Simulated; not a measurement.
# LaSb: response to strain

Aim: deform LaSb (equal xx and yy strain of +1 %) and compute stress, forces and field gradients with LAPW, PAW and all-electron datasets made for the crystal.

Method: DFT PBEsol, scalar-relativistic.

**1. The system as given**

The structure is cubic, space group Fm-3m (No. 225). Conventional cell: a = 6.490 Å, b = 6.490 Å, c = 6.490 Å, α = 90.00°, β = 90.00°, γ = 90.00°. Around La (site symmetry m-3m) lie 6 Sb at 3.25 Å. Around Sb (site symmetry m-3m) lie 6 La at 3.25 Å.

As a file:

```cif
data_structure
_symmetry_space_group_name_H-M 'P 1'
_symmetry_Int_Tables_number 1
_cell_length_a 4.5891
_cell_length_b 4.5891
_cell_length_c 4.5891
_cell_angle_alpha 60.000
_cell_angle_beta 60.000
_cell_angle_gamma 60.000
_cell_volume 68.34
loop_
_atom_site_label
_atom_site_type_symbol
_atom_site_fract_x
_atom_site_fract_y
_atom_site_fract_z
_atom_site_occupancy
La1 La 0.00000 0.00000 0.00000 1
Sb1 Sb 0.50000 0.50000 0.50000 1
```

Atoms are numbered in the order of the input: La1, Sb2.

**2. The deformed structure**

Space group Fm-3m before, I4/mmm after.

**3. All-electron LAPW**

input.yaml reads:

```yaml
crystal:
  lattice:
    - [0.0, 3.27745, 3.245]
    - [3.27745, 0.0, 3.245]
    - [3.27745, 3.27745, 0.0]
  atoms:
    - { symbol: La, position: [0.0, 0.0, 0.0] }
    - { symbol: Sb, position: [0.5, 0.5, 0.5] }
kpoints:
  mp_grid: { grid: [10, 10, 10] }
  band_path:
    path:
      - [0.0, 0.0, 0.0]
      - [0.0, 0.5, 0.5]
      - [0.25, 0.75, 0.5]
      - [0.0, 0.5, 0.0]
      - [0.0, 0.0, 0.0]
      - [0.5, 0.5, 0.0]
      - [0.3775125, 0.6224875, 0.0]
      - [-0.3775125, 0.3775125, 0.0]
      - [0.0, 0.0, 0.0]
    npoints: 5
scf:
  occupations: { method: fermi_dirac, width: 0.05 }
hamiltonian:
  xc: pbesol
  pseudopotentials: { kind: all_electron, lapw: { basis_error: 0.001 } }
output:
  forces: true
  stress: true
  eigenvalues: true
```

The run is started by

```console
$ dft run input.yaml --threads 1 --pin off --max-ram 3072MiB --backend cpu --events-out ev --progress --plain --runs-dir out
```

The program printed (excerpt; [...] marks lines left out):

```text
LAPW: plane waves up to 6.533 Å⁻¹, error target 1.0e-3 eV per atom; small_component_spin mean_spin; Sb in spheres of 1.653 Å, 23 of its electrons in bands, Dirac shells []; La in spheres of 1.592 Å, 29 of its electrons in bands, Dirac shells []
[...]
Pseudopotentials: kind: all_electron
Pseudopotential: La, LAPW, valence charge 29, Koelling and Harmon's equation, gaussian nucleus
Pseudopotential: Sb, LAPW, valence charge 23, Koelling and Harmon's equation, gaussian nucleus
Functional definition: PBEsol
[...]
Crystal: 2 atoms, lattice volume = 69.713 Å³
Basis set: ecut = 162.60198906683493 eV, 331 PW (Γ), exchange–correlation at level 2
Bands: 32, of which v1, the nominal top of the filled ones, is band 26 counted from 1 (25 counted from 0)
Symmetry: 16 space group operations
Space group: I4/mmm (ITA 139), of the structure as read, at distance tolerance 4.1e-5 Å
k-points: 102 of 1000
[...]
SCF iter   1: F=—  HF=-407313.776846 eV  |F-HF|=—  |Δ(HF+E_count)|=         —  Δρ=1.51e-2  dr2=3.42e-1  ethr=6.59e-4  ⟨swp⟩=2.1  Hψ=20655  notcnv=0
[...]
the basis was enlarged: its passes take 101.9 KiB over the memory plan, 1 of 1 planned eigensolver slots
[...]
SCF iter   8: F=-407313.716203 eV  HF=-407313.716203 eV  |F-HF|=2.33e-10  |Δ(HF+E_count)|=   9.32e-8  Δρ=9.68e-7  dr2=3.73e-10  ethr=9.63e-10  ⟨swp⟩=2.0  Hψ=10519  notcnv=0
[...]
NSCF: frozen V_eff on 41 k-points
SCF converged after 8 iterations
Free energy (F): -407313.716203 eV
[...]
E sigma→0 (E₀):  -407313.715307 eV
Entropy (-TS):   -0.001791 eV (-0.895 meV/atom)
Fermi energy:    12.016743 eV
[...]
--- Forces (eV/Å), atoms counted from 1 ---
  atom   1  La     0.00000000     0.00000000     0.00000000
  atom   2  Sb     0.00000000     0.00000000    -0.00000000
[...]
--- Stress (GPa, compression-positive) ---
       -2.301461       0.000000       0.000000
        0.000000      -2.301461       0.000000
        0.000000       0.000000      -1.203592
  P = ⅓ Tr σ = -1.9355 GPa (-19.355 kbar)
--- Band table (eV; the first three rows and the last of 102) ---
[...]
```

Run time: 28 s. Hardware: 1 thread of Arm Neoverse V2, shared host; peak memory 0.46 GiB.

Result: pressure -1.94 GPa; no gap.

**4. PAW with frozen cores**

input.yaml reads:

```yaml
crystal:
  lattice:
    - [0.0, 3.27745, 3.245]
    - [3.27745, 0.0, 3.245]
    - [3.27745, 3.27745, 0.0]
  atoms:
    - { symbol: La, position: [0.0, 0.0, 0.0] }
    - { symbol: Sb, position: [0.5, 0.5, 0.5] }
kpoints:
  mp_grid: { grid: [10, 10, 10] }
scf:
  occupations: { method: fermi_dirac, width: 0.05 }
hamiltonian:
  xc: pbesol
  pseudopotentials: { kind: paw }
output:
  forces: true
  stress: true
  eigenvalues: true
  efg: { contact_densities: true }
```

The run is started by

```console
$ dft run input.yaml --threads 1 --pin off --max-ram 3072MiB --backend cpu --events-out ev --progress --plain --runs-dir out
```

The program printed (excerpt; [...] marks lines left out):

```text
Sb, La: output.efg is read without spin–orbit coupling, which moves field gradients at and beside such atoms by some per cent and up to a factor of two; PAW files take it under magnetization.noncollinear and magnetization.spin_orbit
[...]
Pseudopotentials: kind: paw
Pseudopotential: La, paw, valence charge 11, recommended cutoff 420 eV (normal)
Pseudopotential: Sb, paw, valence charge 15, recommended cutoff 420 eV (normal)
[... 1 set-up line as earlier in the session ...]
[...]
Crystal: 2 atoms, lattice volume = 69.713 Å³
Basis set: ecut = 420 eV, 1363 PW (Γ), exchange–correlation on 64×64×64 points (8 copies of the dense FFT grid, shifted against one another)
Bands: 17, of which v1, the nominal top of the filled ones, is band 13 counted from 1 (12 counted from 0)
[... 2 set-up lines as earlier in the session ...]
[...]
  atom   1  La    -0.00000000     0.00000000     0.00000000
  atom   2  Sb     0.00000000     0.00000000    -0.00000000
[...]
--- Stress (GPa, compression-positive) ---
       -2.322023       0.000000       0.000000
        0.000000      -2.322023       0.000000
        0.000000       0.000000      -1.225590
  P = ⅓ Tr σ = -1.9565 GPa (-19.565 kbar)
--- PAW observables at the nuclei: V_zz in 10²¹ V/m², potentials from the cell's mean, atoms counted from 1 ---
  atom   1  La V_zz =    -1.285399   η = 0.0000   by run symmetry: allowed
            electrostatic potential = -9874.380127 V   contact ρ = 2244019.246787 e/Å³
  atom   2  Sb V_zz =    -1.205989   η = 0.0000   by run symmetry: allowed
            electrostatic potential = -8410.697136 V   contact ρ = 1348132.336786 e/Å³
--- Band table (eV; the first three rows and the last of 102) ---
  k-point 0: bands = ["-23.2875", "-18.3270", "-18.3269", "-18.3005", "-18.2994", "-18.2994", "-6.8832", "-6.8806", "-6.8806", "0.3472", "9.4481", "9.4481", "9.4733", "10.5051", "10.5051", "10.5712", "11.1235"]
[...]
```

Run time: 8.9 s. Hardware: 1 thread of Arm Neoverse V2, shared host; peak memory 0.48 GiB.

Result: pressure -1.96 GPa; no gap; Vzz La1 -1.29 (η = 0.00), Sb2 -1.21 (η = 0.00) (10²¹ V/m²).

**5. Datasets made for this crystal**

input.yaml, as its differences from that of step 4:

```diff
@@ -14,3 +14,3 @@
   xc: pbesol
-  pseudopotentials: { kind: paw }
+  pseudopotentials: { kind: all_electron, datasets: crystal }
 output:
```

The run is started by

```console
$ dft run input.yaml --threads 1 --pin off --max-ram 3072MiB --backend cpu --events-out ev --progress --plain --runs-dir out
```

The program printed (excerpt; [...] marks lines left out):

```text
[...]
Sb, La: output.efg is read without spin–orbit coupling, which moves field gradients at and beside such atoms by some per cent and up to a factor of two; PAW files take it under magnetization.noncollinear and magnetization.spin_orbit
[...]
[... 1 set-up line as earlier in the session ...]
Pseudopotential: La, paw, valence charge 11, recommended cutoff 260 eV (normal), Koelling and Harmon's equation, gaussian nucleus
Pseudopotential: Sb, paw, valence charge 15, recommended cutoff 260 eV (normal), Koelling and Harmon's equation, gaussian nucleus
[... 1 set-up line as earlier in the session ...]
[...]
Crystal: 2 atoms, lattice volume = 69.713 Å³
Basis set: ecut = 260 eV, 645 PW (Γ), exchange–correlation on 50×50×50 points (8 copies of the dense FFT grid, shifted against one another)
Bands: 17, of which v1, the nominal top of the filled ones, is band 13 counted from 1 (12 counted from 0)
[...]
--- Forces (eV/Å), atoms counted from 1 ---
  atom   1  La    -0.00000000     0.00000000     0.00000000
  atom   2  Sb     0.00000000    -0.00000000     0.00000000
[...]
--- Stress (GPa, compression-positive) ---
       -2.303110       0.000000       0.000000
        0.000000      -2.303110       0.000000
        0.000000       0.000000      -1.205331
  P = ⅓ Tr σ = -1.9372 GPa (-19.372 kbar)
--- PAW observables at the nuclei: V_zz in 10²¹ V/m², potentials from the cell's mean, atoms counted from 1 ---
  atom   1  La V_zz =    -1.312311   η = 0.0000   by run symmetry: allowed
            electrostatic potential = -9872.228746 V   contact ρ = 2243567.736281 e/Å³
  atom   2  Sb V_zz =    -1.205592   η = 0.0000   by run symmetry: allowed
            electrostatic potential = -8408.740591 V   contact ρ = 1348004.004881 e/Å³
--- Band table (eV; the first three rows and the last of 102) ---
  k-point 0: bands = ["-20.5320", "-15.5715", "-15.5712", "-15.5448", "-15.5439", "-15.5439", "-4.1302", "-4.1273", "-4.1273", "3.0994", "12.2036", "12.2036", "12.2288", "13.2563", "13.2563"]
[...]
```

Run time: 27 s. Hardware: 1 thread of Arm Neoverse V2, shared host; peak memory 0.66 GiB.

In short: pressure -1.94 GPa; no gap; Vzz La1 -1.31 (η = 0.00), Sb2 -1.21 (η = 0.00) (10²¹ V/m²).

**6. Side by side**

Stress (GPa, compression positive):

| method | xx | yy | zz | yz | xz | xy |
| --- | --- | --- | --- | --- | --- | --- |
| LAPW | -2.30 | -2.30 | -1.20 | 0.00 | 0.00 | 0.00 |
| PAW | -2.32 | -2.32 | -1.23 | 0.00 | 0.00 | 0.00 |
| crystal datasets | -2.30 | -2.30 | -1.21 | 0.00 | 0.00 | 0.00 |

| method | pressure (GPa) | Vzz La1 (10²¹ V/m²) | Vzz Sb2 (10²¹ V/m²) | SCF cycles, all passes |
| --- | --- | --- | --- | --- |
| LAPW | -1.94 | – | – | 8 |
| PAW | -1.96 | -1.29 | -1.21 | 7 |
| crystal datasets | -1.94 | -1.31 | -1.21 | 10 |

**7. Summary of results**

| quantity | value |
| --- | --- |
| pressure | LAPW -1.94, PAW -1.96, crystal datasets -1.94 GPa |
| largest shear or deviatoric stress (LAPW) | 0.73 GPa |

What this shows: The largest part of the stress beyond the pressure is 0.73 GPa in size, in the zz component; the atoms are carried along and not relaxed. No run of the undeformed cell stands beside it, so the pressure holds what the given cell had before the change. PAW: stress within 0.02 GPa of LAPW. Crystal datasets: stress within 0.01 GPa of LAPW. Spin-orbit coupling is left out, though the cell holds La; in elements this heavy it can shift bands and gaps by tenths of an eV.
